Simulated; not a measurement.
# MnNi3 (Pm-3m): from the listed cell to zero pressure

Aim: the volume at which the pressure of MnNi3 (Pm-3m) vanishes.

Computed with an electronic-structure code (DFT PBE, scalar-relativistic, plane waves, PAW, unless a step's input says otherwise).

3 further runs of the same task are left out: 3 set aside as unsound or not needed.

## 1. Starting point

It takes space group Pm-3m (No. 221, cubic). The conventional cell has a = 3.593 Å, b = 3.593 Å, c = 3.593 Å, α = 90.00°, β = 90.00°, γ = 90.00°. Mn (site symmetry m-3m) has 12 Ni at 2.54 Å as nearest neighbours. Ni (site symmetry 4/mmm) has 4 Mn at 2.54 Å and 8 Ni at 2.54 Å as nearest neighbours.

Structure file:

```xyz
4
Lattice="3.5930 0.0000 0.0000 0.0000 3.5930 0.0000 0.0000 0.0000 3.5930" Properties=species:S:1:pos:R:3 pbc="T T T"
Mn    0.0000    0.0000    0.0000
Ni    0.0000    1.7965    1.7965
Ni    1.7965    0.0000    1.7965
Ni    1.7965    1.7965    0.0000
```

Starting moments: Mn 3.50; Ni 0.80 μB.

## 2. First run, at the start cell

input.yaml

```yaml
crystal:
  lattice:
    - [3.593, 0.0, 0.0]
    - [0.0, 3.593, 0.0]
    - [0.0, 0.0, 3.593]
  atoms:
    - { symbol: Mn, position: [0.0, 0.0, 0.0], spin: 3.5 }
    - { symbol: Ni, position: [0.0, 0.5, 0.5], spin: 0.8 }
    - { symbol: Ni, position: [0.5, 0.0, 0.5], spin: 0.8 }
    - { symbol: Ni, position: [0.5, 0.5, 0.0], spin: 0.8 }
basis:
  ecutwfc: 420
  ecutrho_ratio: 4
kpoints:
  mp_grid: { grid: [12, 12, 12] }
hamiltonian:
  xc: pbe
scf:
  occupations: { method: gaussian, width: 0.05 }
output:
  forces: true
  stress: true
  eigenvalues: true
  populations: true
magnetization:
  spin_polarized: true
```

On the command line:

```bash
dft run input.yaml --threads 2 --pin off --max-ram 5120MiB --backend cpu --events-out ev --progress --plain --runs-dir out
```

What it wrote:

```text
Warning: RAYON_NUM_THREADS=2 ignored (pool sized by the plan → 2); use --threads N
Engine: dft, aarch64-unknown-linux-gnu
Pseudopotentials: kind: paw
Pseudopotential: Mn, paw, valence charge 15, recommended cutoff 420 eV (normal), Mn.paw
Pseudopotential: Ni, paw, valence charge 18, recommended cutoff 420 eV (normal), Ni.paw
Functional definition: PBE
  parameter kappa = 0.804
  parameter beta = 0.06672455060314922
  exchange = pbe_x(kappa = kappa, mu = beta*pi^2/3)
  correlation = pbe_c(beta = beta)
Crystal: 4 atoms, lattice volume = 46.384 Å³
Basis set: ecut = 420 eV, 925 PW (Γ), exchange–correlation on 50×50×50 points (8 copies of the dense FFT grid, shifted against one another)
Bands: 45, of which v1, the nominal top of the filled ones, is band 35 counted from 1 (34 counted from 0)
Symmetry: 48 space group operations
Space group: Pm-3m (ITA 221), of the structure as read, at distance tolerance 3.6e-5 Å
Magnetic group: BNS 221.92 (UNI 1594), of the structure as read, at distance tolerance 3.6e-5 Å
k-points: 84 of 1728
Non-local potential: Mn, projectors of the file, l = 0: 3, l = 1: 2, l = 2: 3, l = 3: 1
Non-local potential: Ni, projectors of the file, l = 0: 3, l = 1: 2, l = 2: 3, l = 3: 1
PAW form: soft (Blöchl's): semilocal exchange-correlation on the pseudo side does not see the compensation charge
PAW one-centre angular grid: Mn, 590 points (default); XC on 64 Gauss nodes
PAW one-centre angular grid: Ni, 590 points (default); XC on 64 Gauss nodes
Initial density: superposition of atomic densities (chi_scale 0.1, normalization cell)
Starting moments: Σ|m| = 5.9 μB on 4 of 4 sites
Initial wavefunctions: pseudopotential atomic-orbital guess
Functional: x = pbe(κ = 0.804, μ = 0.2195149727645171), c = pbe(β = 0.06672455060314922)
SCF iter   1: F=—  HF=-21416.190087 eV  |F-HF|=—  |Δ(HF+E_count)|=         —  Δρ=6.27e-2 (↑6.27e-2 ↓4.59e-2)  dr2=2.49e0  dr2_m=4.31e-1  M=4.716 μB ∫|m|=4.940 μB  β_m=0.30  ethr=3.10e-3  ⟨swp⟩=5.7  Hψ=24351  notcnv=0  defer=47
Mixer restart at iter 1: flushing history
preconditioner: auto → Kerker (q_TF=auto, 2.915 Å⁻¹)  [metal: Δε(μ)=0.005 eV  Ē_g=7.897 eV  σ=0.050 eV  W_gap=0.06  n_scr=18 (ndim 8)  ℏωp=33.2 eV  f_vac=0.000  D(μ)=5.47/eV (n_scr^D=80)]
spin=Collinear: Kerker preconditioning applied to the charge; magnetization (m = ρ↑ − ρ↓) channel mixes plain (no charge-response kernel on spin).
SCF iter   2: F=—  HF=-21415.514313 eV  |F-HF|=—  |Δ(HF+E_count)|=   6.76e-1  Δρ=2.46e-2 (↑1.42e-2 ↓2.46e-2)  dr2=2.83e-1  dr2_m=6.38e-2  M=4.909 μB ∫|m|=5.173 μB  β_m=0.31  ethr=3.10e-3  ⟨swp⟩=2.9  Hψ=12339  notcnv=0  defer=621
SCF iter   3: F=—  HF=-21416.566074 eV  |F-HF|=—  |Δ(HF+E_count)|=    1.05e0  Δρ=2.06e-2 (↑1.31e-2 ↓2.06e-2)  dr2=1.33e-1  dr2_m=5.96e-2  M=4.949 μB ∫|m|=5.263 μB  β_m=0.62  ethr=4.10e-4  ⟨swp⟩=3.2  Hψ=11342  notcnv=0  defer=628
SCF iter   4: F=—  HF=-21418.130641 eV  |F-HF|=—  |Δ(HF+E_count)|=    1.56e0  Δρ=2.74e-2 (↑1.93e-2 ↓2.74e-2)  dr2=5.51e-1  dr2_m=3.81e-2  M=4.927 μB ∫|m|=5.320 μB  β_m=0.27  ethr=1.93e-4  ⟨swp⟩=2.9  Hψ=13246  notcnv=0  defer=619  recentre
SCF iter   5: F=—  HF=-21417.587355 eV  |F-HF|=—  |Δ(HF+E_count)|=   5.43e-1  Δρ=1.26e-2 (↑8.86e-3 ↓1.26e-2)  dr2=4.24e-2  dr2_m=2.91e-2  M=4.932 μB ∫|m|=5.294 μB  β_m=0.50  ethr=1.93e-4  ⟨swp⟩=2.6  Hψ=11273  notcnv=0  defer=616
SCF iter   6: F=—  HF=-21418.409956 eV  |F-HF|=—  |Δ(HF+E_count)|=   8.23e-1  Δρ=2.45e-3 (↑2.45e-3 ↓2.38e-3)  dr2=2.22e-3  dr2_m=1.64e-3  M=4.955 μB ∫|m|=5.389 μB  β_m=0.74  ethr=6.15e-5  ⟨swp⟩=3.0  Hψ=15721  notcnv=0  defer=616
SCF iter   7: F=—  HF=-21418.415118 eV  |F-HF|=—  |Δ(HF+E_count)|=   5.16e-3  Δρ=3.13e-3 (↑3.13e-3 ↓9.68e-4)  dr2=4.24e-3  dr2_m=1.06e-3  M=4.972 μB ∫|m|=5.411 μB  β_m=0.74  ethr=3.22e-6  ⟨swp⟩=2.0  Hψ=11195  notcnv=0  defer=616
SCF iter   8: F=—  HF=-21418.418328 eV  |F-HF|=—  |Δ(HF+E_count)|=   3.21e-3  Δρ=6.07e-4 (↑3.49e-4 ↓6.07e-4)  dr2=1.55e-4  dr2_m=4.29e-5  M=4.978 μB ∫|m|=5.425 μB  β_m=0.80  ethr=3.22e-6  ⟨swp⟩=2.0  Hψ=13715  notcnv=0  defer=616
SCF iter   9: F=—  HF=-21418.418361 eV  |F-HF|=—  |Δ(HF+E_count)|=   3.28e-5  Δρ=1.59e-4 (↑8.20e-5 ↓1.59e-4)  dr2=1.15e-5  dr2_m=3.31e-6  M=4.974 μB ∫|m|=5.422 μB  β_m=0.90  ethr=2.25e-7  ⟨swp⟩=2.0  Hψ=10210  notcnv=0  defer=616
SCF iter  10: F=—  HF=-21418.418368 eV  |F-HF|=—  |Δ(HF+E_count)|=   7.25e-6  Δρ=6.38e-5 (↑6.38e-5 ↓5.13e-5)  dr2=3.02e-6  dr2_m=6.39e-7  M=4.972 μB ∫|m|=5.421 μB  β_m=0.95  ethr=1.66e-8  ⟨swp⟩=2.0  Hψ=10676  notcnv=0  defer=616
SCF iter  11: F=—  HF=-21418.418369 eV  |F-HF|=—  |Δ(HF+E_count)|=   2.83e-7  Δρ=4.30e-5 (↑4.30e-5 ↓2.47e-5)  dr2=9.75e-7  dr2_m=1.42e-7  M=4.972 μB ∫|m|=5.421 μB  β_m=0.95  ethr=4.38e-9  ⟨swp⟩=2.0  Hψ=10256  notcnv=0  defer=616
SCF iter  12: F=—  HF=-21418.418369 eV  |F-HF|=—  |Δ(HF+E_count)|=   1.12e-8  Δρ=1.81e-5 (↑1.81e-5 ↓1.43e-5)  dr2=2.66e-7  dr2_m=4.12e-8  M=4.973 μB ∫|m|=5.421 μB  β_m=0.92  ethr=1.41e-9  ⟨swp⟩=2.0  Hψ=11411  notcnv=0  defer=616
SCF iter  13: F=—  HF=-21418.418369 eV  |F-HF|=—  |Δ(HF+E_count)|=  1.42e-10  Δρ=4.82e-6 (↑4.82e-6 ↓1.98e-6)  dr2=7.76e-9  dr2_m=3.42e-9  M=4.973 μB ∫|m|=5.421 μB  β_m=0.94  ethr=3.85e-10  ⟨swp⟩=2.0  Hψ=10348  notcnv=0  defer=616
SCF iter  14: F=-21418.418369 eV  HF=-21418.418369 eV  |F-HF|=9.09e-9  |Δ(HF+E_count)|=   2.42e-9  Δρ=3.50e-6 (↑1.49e-6 ↓3.50e-6)  dr2=9.19e-9  dr2_m=4.50e-10  M=4.973 μB ∫|m|=5.421 μB  ethr=1.12e-11  ⟨swp⟩=7.2  Hψ=30043  notcnv=0
SCF 1 converged in 14 iterations: F = -21418.418369 eV  dr2 = 9.19e-9
SCF converged after 14 iterations
Magnetization: 4.9727 μB (36.9863 up, 32.0137 down)
Absolute magnetization: 5.4233 μB (∫|ρ↑−ρ↓|, with the PAW one-centre terms)
Spin contamination: 0.1640 ħ² per cell (⟨S²⟩ above its minimum at these occupations)
Per-site moments (μB) at R_I (Å): [(3.2409960968228115, 1.048011799231347), (0.5911218322457105, 1.048011799231347), (0.5911218322457105, 1.048011799231347), (0.5911218322457112, 1.048011799231347)]
Free energy (F): -21418.418369 eV
Harris-Foulkes:  -21418.418369 eV  (|F-HF|=9.09e-9)
Internal energy: -21418.413539 eV  (E = F + TS)
E sigma→0 (E₀):  -21418.415954 eV
Entropy (-TS):   -0.004830 eV (-1.207 meV/atom)
Fermi energy:    17.257579 eV
--- Per-component energies (eV) ---
  E_band       = -1093.045867
  E_kinetic    = 1148.902604
  E_local      = -12344.529896  (includes V_loc(G=0)·N_el)
  E_nonlocal   = 2150.631295
  E_hartree    = 5150.606558
  E_xc         = -367.387530
  E_vxc        = -472.590948  (∫ρ·V_xc dr)
  E_paw        = -6190.881470  (= ΣΔE_a)
  E_vpaw       = -1876.683141  (= ΣTr[D̂ρ^β])
  E_aug_tail   = 0.001394  (compensation charges beyond the density's cutoff)
  E_ewald      = -10965.756493
  E_smearing   = -0.004830  (= −TS)
  E_closure    = -0.000000  (closes the sum)
  Σ components = -21418.418369   (vs F -21418.418369, Δ=0.00e0)
--- Forces (eV/Å), atoms counted from 1 ---
  atom   1  Mn    -0.00000000     0.00000000     0.00000000
  atom   2  Ni     0.00000000     0.00000000    -0.00000000
  atom   3  Ni     0.00000000    -0.00000000    -0.00000000
  atom   4  Ni     0.00000000     0.00000000    -0.00000000
  max |Σ_I F_I| component: 6.31e-29 eV/Å
--- Stress (GPa, compression-positive) ---
       -3.711805       0.000000       0.000000
       -0.000000      -3.711805       0.000000
        0.000000       0.000000      -3.711805
  P = ⅓ Tr σ = -3.7118 GPa (-37.118 kbar)
--- Band table (eV; the first three rows and the last of 168) ---
  k-point 0 ↑: bands = ["-86.2000", "-86.1750", "-86.1750", "-63.2567", "-46.6281", "-46.6281", "-46.6281", "-46.5547", "-46.5547", "-46.5547", "-46.5122", "-46.5122", "-46.5122", "-31.9962", "-31.9962", "-31.9962", "8.6230", "12.5462", "12.5462", "13.1008", "13.2570", "13.2570", "13.2570", "15.0511", "15.0511", "15.0511", "16.1546", "16.1546", "16.6413", "16.7939", "16.7939", "16.7939", "17.0107", "17.0107", "17.3572", "17.3572", "17.3572", "19.6702", "19.6702", "19.6702", "26.1840", "26.1840", "26.6821", "31.0284", "31.0284"]
  k-point 1 ↑: bands = ["-86.1996", "-86.1754", "-86.1750", "-63.2567", "-46.6269", "-46.6269", "-46.6262", "-46.5550", "-46.5550", "-46.5548", "-46.5142", "-46.5130", "-46.5130", "-31.9967", "-31.9962", "-31.9962", "8.7110", "12.5725", "12.5918", "13.1318", "13.2851", "13.2880", "13.2880", "15.0178", "15.0767", "15.0767", "16.1239", "16.1665", "16.6128", "16.6665", "16.6665", "16.7939", "16.9704", "16.9850", "17.2113", "17.2113", "17.3569", "19.2226", "19.9679", "19.9679", "26.2044", "26.4268", "27.0502", "30.7322", "30.7885"]
  k-point 2 ↑: bands = ["-86.1985", "-86.1765", "-86.1750", "-63.2567", "-46.6237", "-46.6237", "-46.6205", "-46.5559", "-46.5559", "-46.5550", "-46.5201", "-46.5153", "-46.5153", "-31.9982", "-31.9963", "-31.9963", "8.9721", "12.6293", "12.7225", "13.2249", "13.3678", "13.3809", "13.3809", "14.9209", "15.1528", "15.1528", "16.0350", "16.2013", "16.2884", "16.2884", "16.5244", "16.7941", "16.8526", "16.9166", "16.9648", "16.9648", "17.3562", "18.2222", "20.6727", "20.6727", "26.2689", "26.5463", "28.4315", "29.8652", "29.8652"]
  k-point 83 ↓: bands = ["-85.3996", "-85.3996", "-85.3996", "-59.6483", "-45.8808", "-45.8698", "-45.8698", "-45.8698", "-45.7666", "-45.7666", "-45.7666", "-45.7282", "-45.7282", "-28.4674", "-28.4674", "-28.4674", "13.2424", "13.2424", "13.2424", "13.4106", "15.6739", "15.6739", "15.6739", "15.8815", "15.8815", "15.8815", "16.1712", "16.1712", "16.9005", "17.1832", "17.1832", "17.1832", "17.5063", "17.5063", "17.5063", "18.8834", "18.8834", "18.8834", "19.6244", "19.6244", "23.9228", "23.9228", "23.9228", "24.5562", "38.0898"]
--- Löwdin populations: 4 sites ---
  site symbol       q [e]    m [muB]
     0     Mn     14.7373     3.4586
     1     Ni     17.7946     0.5545
     2     Ni     17.7946     0.5545
     3     Ni     17.7946     0.5545
  spilling = 0.012739 (of n_electrons = 69.000000)
```

Wall time 24 s (2 threads of Arm Neoverse V1, shared host); peak memory 0.6 GiB.

Read off: volume 11.596 Å³/atom, pressure -3.71 GPa, metallic, moments in the atoms' spheres Mn 3.24; Ni 0.59 μB.

## 3. Volume adjusted, run 2

input.yaml

```yaml
crystal:
  lattice:
    - [3.5631154244, 0.0, 0.0]
    - [0.0, 3.5631154244, 0.0]
    - [0.0, 0.0, 3.5631154244]
  atoms:
    - { symbol: Mn, position: [0.0, 0.0, 0.0], spin: 3.57 }
    - { symbol: Ni, position: [0.0, 0.5, 0.5], spin: 0.65 }
    - { symbol: Ni, position: [0.5, 0.0, 0.5], spin: 0.65 }
    - { symbol: Ni, position: [0.5, 0.5, 0.0], spin: 0.65 }
basis:
  ecutwfc: 420
  ecutrho_ratio: 4
kpoints:
  mp_grid: { grid: [12, 12, 12] }
hamiltonian:
  xc: pbe
scf:
  occupations: { method: gaussian, width: 0.05 }
output:
  forces: true
  stress: true
  eigenvalues: true
  populations: true
magnetization:
  spin_polarized: true
```

On the command line:

```bash
dft run input.yaml --threads 2 --pin off --max-ram 5120MiB --backend cpu --events-out ev --progress --plain --runs-dir out
```

What it wrote:

```text
Warning: RAYON_NUM_THREADS=2 ignored (pool sized by the plan → 2); use --threads N
[... 9 set-up lines as earlier in the session ...]
Crystal: 4 atoms, lattice volume = 45.237 Å³
Basis set: ecut = 420 eV, 895 PW (Γ), exchange–correlation on 48×48×48 points (8 copies of the dense FFT grid, shifted against one another)
Bands: 45, of which v1, the nominal top of the filled ones, is band 35 counted from 1 (34 counted from 0)
[... 2 set-up lines as earlier in the session ...]
Magnetic group: BNS 221.92 (UNI 1594), of the structure as read, at distance tolerance 3.6e-5 Å
k-points: 84 of 1728
[... 6 set-up lines as earlier in the session ...]
Starting moments: Σ|m| = 5.52 μB on 4 of 4 sites
[... 2 set-up lines as earlier in the session ...]
SCF iter   1: F=—  HF=-21416.242512 eV  |F-HF|=—  |Δ(HF+E_count)|=         —  Δρ=6.61e-2 (↑6.61e-2 ↓5.85e-2)  dr2=2.79e0  dr2_m=6.49e-1  M=4.555 μB ∫|m|=4.758 μB  β_m=0.30  ethr=3.10e-3  ⟨swp⟩=5.6  Hψ=24294  notcnv=0  defer=46
Mixer restart at iter 1: flushing history
preconditioner: auto → Kerker (q_TF=auto, 2.927 Å⁻¹)  [metal: Δε(μ)=0.011 eV  Ē_g=8.074 eV  σ=0.050 eV  W_gap=0.12  n_scr=18 (ndim 8)  ℏωp=33.6 eV  f_vac=0.000  D(μ)=5.71/eV (n_scr^D=80)]
spin=Collinear: Kerker preconditioning applied to the charge; magnetization (m = ρ↑ − ρ↓) channel mixes plain (no charge-response kernel on spin).
SCF iter   2: F=—  HF=-21415.416646 eV  |F-HF|=—  |Δ(HF+E_count)|=   8.26e-1  Δρ=2.20e-2 (↑2.20e-2 ↓1.99e-2)  dr2=3.07e-1  dr2_m=7.32e-2  M=4.729 μB ∫|m|=4.978 μB  β_m=0.32  ethr=3.10e-3  ⟨swp⟩=2.5  Hψ=12030  notcnv=0  defer=621
SCF iter   3: F=—  HF=-21416.525961 eV  |F-HF|=—  |Δ(HF+E_count)|=    1.11e0  Δρ=1.74e-2 (↑1.74e-2 ↓1.49e-2)  dr2=1.24e-1  dr2_m=4.37e-2  M=4.843 μB ∫|m|=5.137 μB  β_m=0.51  ethr=4.45e-4  ⟨swp⟩=2.7  Hψ=10974  notcnv=0  defer=621
SCF iter   4: F=—  HF=-21417.937122 eV  |F-HF|=—  |Δ(HF+E_count)|=    1.41e0  Δρ=1.89e-2 (↑1.75e-2 ↓1.89e-2)  dr2=3.28e-1  dr2_m=1.78e-2  M=4.820 μB ∫|m|=5.191 μB  β_m=0.58  ethr=1.80e-4  ⟨swp⟩=2.8  Hψ=12971  notcnv=0  defer=618
SCF iter   5: F=—  HF=-21418.395976 eV  |F-HF|=—  |Δ(HF+E_count)|=   4.59e-1  Δρ=1.18e-2 (↑1.18e-2 ↓9.46e-3)  dr2=1.17e-1  dr2_m=9.98e-3  M=4.870 μB ∫|m|=5.280 μB  β_m=0.73  ethr=1.80e-4  ⟨swp⟩=2.6  Hψ=12717  notcnv=0  defer=621
SCF iter   6: F=—  HF=-21418.428108 eV  |F-HF|=—  |Δ(HF+E_count)|=   3.21e-2  Δρ=1.31e-3 (↑1.31e-3 ↓1.12e-3)  dr2=1.96e-3  dr2_m=9.33e-5  M=4.852 μB ∫|m|=5.278 μB  β_m=0.87  ethr=1.70e-4  ⟨swp⟩=2.2  Hψ=11568  notcnv=0  defer=622
SCF iter   7: F=—  HF=-21418.430683 eV  |F-HF|=—  |Δ(HF+E_count)|=   2.57e-3  Δρ=1.35e-3 (↑1.35e-3 ↓1.03e-3)  dr2=1.02e-3  dr2_m=3.29e-4  M=4.866 μB ∫|m|=5.300 μB  β_m=0.90  ethr=2.84e-6  ⟨swp⟩=2.0  Hψ=10987  notcnv=0  defer=619
SCF iter   8: F=—  HF=-21418.430762 eV  |F-HF|=—  |Δ(HF+E_count)|=   7.98e-5  Δρ=4.23e-4 (↑4.23e-4 ↓3.37e-4)  dr2=1.17e-4  dr2_m=3.92e-5  M=4.861 μB ∫|m|=5.299 μB  β_m=0.95  ethr=1.48e-6  ⟨swp⟩=2.3  Hψ=10998  notcnv=0  defer=619
SCF iter   9: F=—  HF=-21418.430749 eV  |F-HF|=—  |Δ(HF+E_count)|=   1.30e-5  Δρ=1.82e-4 (↑1.82e-4 ↓1.32e-4)  dr2=1.91e-5  dr2_m=4.83e-6  M=4.856 μB ∫|m|=5.294 μB  β_m=0.98  ethr=1.70e-7  ⟨swp⟩=1.9  Hψ=9863  notcnv=0  defer=619
SCF iter  10: F=—  HF=-21418.430751 eV  |F-HF|=—  |Δ(HF+E_count)|=   1.92e-6  Δρ=9.86e-5 (↑9.86e-5 ↓5.34e-5)  dr2=5.31e-6  dr2_m=1.21e-6  M=4.856 μB ∫|m|=5.294 μB  β_m=0.99  ethr=2.77e-8  ⟨swp⟩=1.5  Hψ=7840  notcnv=0  defer=619
SCF iter  11: F=—  HF=-21418.430751 eV  |F-HF|=—  |Δ(HF+E_count)|=   3.63e-7  Δρ=2.51e-5 (↑2.51e-5 ↓1.63e-5)  dr2=4.06e-7  dr2_m=2.46e-8  M=4.857 μB ∫|m|=5.295 μB  β_m=0.95  ethr=7.69e-9  ⟨swp⟩=2.1  Hψ=11070  notcnv=0  defer=619
SCF iter  12: F=—  HF=-21418.430751 eV  |F-HF|=—  |Δ(HF+E_count)|=   5.89e-8  Δρ=2.15e-5 (↑1.28e-5 ↓2.15e-5)  dr2=3.35e-7  dr2_m=1.30e-8  M=4.857 μB ∫|m|=5.295 μB  β_m=0.73  ethr=5.89e-10  ⟨swp⟩=2.2  Hψ=11388  notcnv=0  defer=619
SCF iter  13: F=—  HF=-21418.430751 eV  |F-HF|=—  |Δ(HF+E_count)|=   1.93e-8  Δρ=1.28e-5 (↑7.59e-6 ↓1.28e-5)  dr2=1.12e-7  dr2_m=6.48e-9  M=4.857 μB ∫|m|=5.295 μB  β_m=0.86  ethr=4.86e-10  ⟨swp⟩=1.0  Hψ=7560  notcnv=0  defer=619
SCF iter  14: F=—  HF=-21418.430751 eV  |F-HF|=—  |Δ(HF+E_count)|=   9.15e-9  Δρ=5.58e-6 (↑3.62e-6 ↓5.58e-6)  dr2=2.62e-8  dr2_m=5.00e-10  M=4.857 μB ∫|m|=5.295 μB  β_m=0.65  ethr=1.63e-10  ⟨swp⟩=1.1  Hψ=7569  notcnv=0  defer=619
SCF iter  15: F=-21418.430751 eV  HF=-21418.430751 eV  |F-HF|=3.64e-11  |Δ(HF+E_count)|=   3.62e-9  Δρ=5.17e-7 (↑2.13e-7 ↓5.17e-7)  dr2=7.73e-11  dr2_m=4.44e-11  M=4.857 μB ∫|m|=5.295 μB  ethr=3.79e-11  ⟨swp⟩=7.2  Hψ=30412  notcnv=0
SCF 1 converged in 15 iterations: F = -21418.430751 eV  dr2 = 7.73e-11
SCF converged after 15 iterations
Magnetization: 4.8571 μB (36.9285 up, 32.0715 down)
Absolute magnetization: 5.2963 μB (∫|ρ↑−ρ↓|, with the PAW one-centre terms)
Spin contamination: 0.1600 ħ² per cell (⟨S²⟩ above its minimum at these occupations)
Per-site moments (μB) at R_I (Å): [(3.16084610435424, 1.0392950199817446), (0.5781972964981584, 1.0392950199817446), (0.5781972964981587, 1.0392950199817446), (0.578197296498159, 1.0392950199817446)]
Free energy (F): -21418.430751 eV
Harris-Foulkes:  -21418.430751 eV  (|F-HF|=3.64e-11)
Internal energy: -21418.426073 eV  (E = F + TS)
E sigma→0 (E₀):  -21418.428412 eV
Entropy (-TS):   -0.004677 eV (-1.169 meV/atom)
Fermi energy:    17.805228 eV
--- Per-component energies (eV) ---
  E_band       = -1059.097666
  E_kinetic    = 1150.808081
  E_local      = -12194.571343  (includes V_loc(G=0)·N_el)
  E_nonlocal   = 2149.161167
  E_hartree    = 5091.936012
  E_xc         = -368.431846
  E_vxc        = -474.012473  (∫ρ·V_xc dr)
  E_paw        = -6189.600925  (= ΣΔE_a)
  E_vpaw       = -1874.355920  (= ΣTr[D̂ρ^β])
  E_aug_tail   = 0.001309  (compensation charges beyond the density's cutoff)
  E_ewald      = -11057.728529
  E_smearing   = -0.004677  (= −TS)
  E_closure    = -0.000000  (closes the sum)
  Σ components = -21418.430751   (vs F -21418.430751, Δ=0.00e0)
--- Forces (eV/Å), atoms counted from 1 ---
  atom   1  Mn    -0.00000000    -0.00000000    -0.00000000
  atom   2  Ni     0.00000000    -0.00000000     0.00000000
  atom   3  Ni     0.00000000    -0.00000000     0.00000000
  atom   4  Ni     0.00000000     0.00000000     0.00000000
  max |Σ_I F_I| component: 1.28e-28 eV/Å
--- Stress (GPa, compression-positive) ---
        0.371032      -0.000000       0.000000
        0.000000       0.371032       0.000000
        0.000000       0.000000       0.371032
  P = ⅓ Tr σ = 0.3710 GPa (3.710 kbar)
--- Band table (eV; the first three rows and the last of 168) ---
  k-point 0 ↑: bands = ["-85.6953", "-85.6672", "-85.6672", "-62.6978", "-46.1270", "-46.1270", "-46.1270", "-46.0509", "-46.0509", "-46.0509", "-45.9989", "-45.9989", "-45.9989", "-31.4390", "-31.4390", "-31.4390", "9.0148", "12.9521", "12.9521", "13.5095", "13.6861", "13.6861", "13.6861", "15.5470", "15.5470", "15.5470", "16.6876", "16.6876", "17.1859", "17.3542", "17.3542", "17.3542", "17.5848", "17.5848", "17.9527", "17.9527", "17.9527", "20.2474", "20.2474", "20.2474", "26.9648", "26.9648", "27.4617", "31.7894", "31.7894"]
[... 3 lines left out ...]
--- Löwdin populations: 4 sites ---
  site symbol       q [e]    m [muB]
     0     Mn     14.7526     3.3752
     1     Ni     17.7907     0.5421
     2     Ni     17.7907     0.5421
     3     Ni     17.7907     0.5421
  spilling = 0.012686 (of n_electrons = 69.000000)
```

Run time: 21 s. Hardware: 2 threads of Arm Neoverse V1, shared host; peak memory 0.59 GiB.

In short: volume 11.309 Å³/atom, pressure 0.37 GPa, no gap, moments in the atoms' spheres Mn 3.16; Ni 0.58 μB.

[end of part 1 of 2]
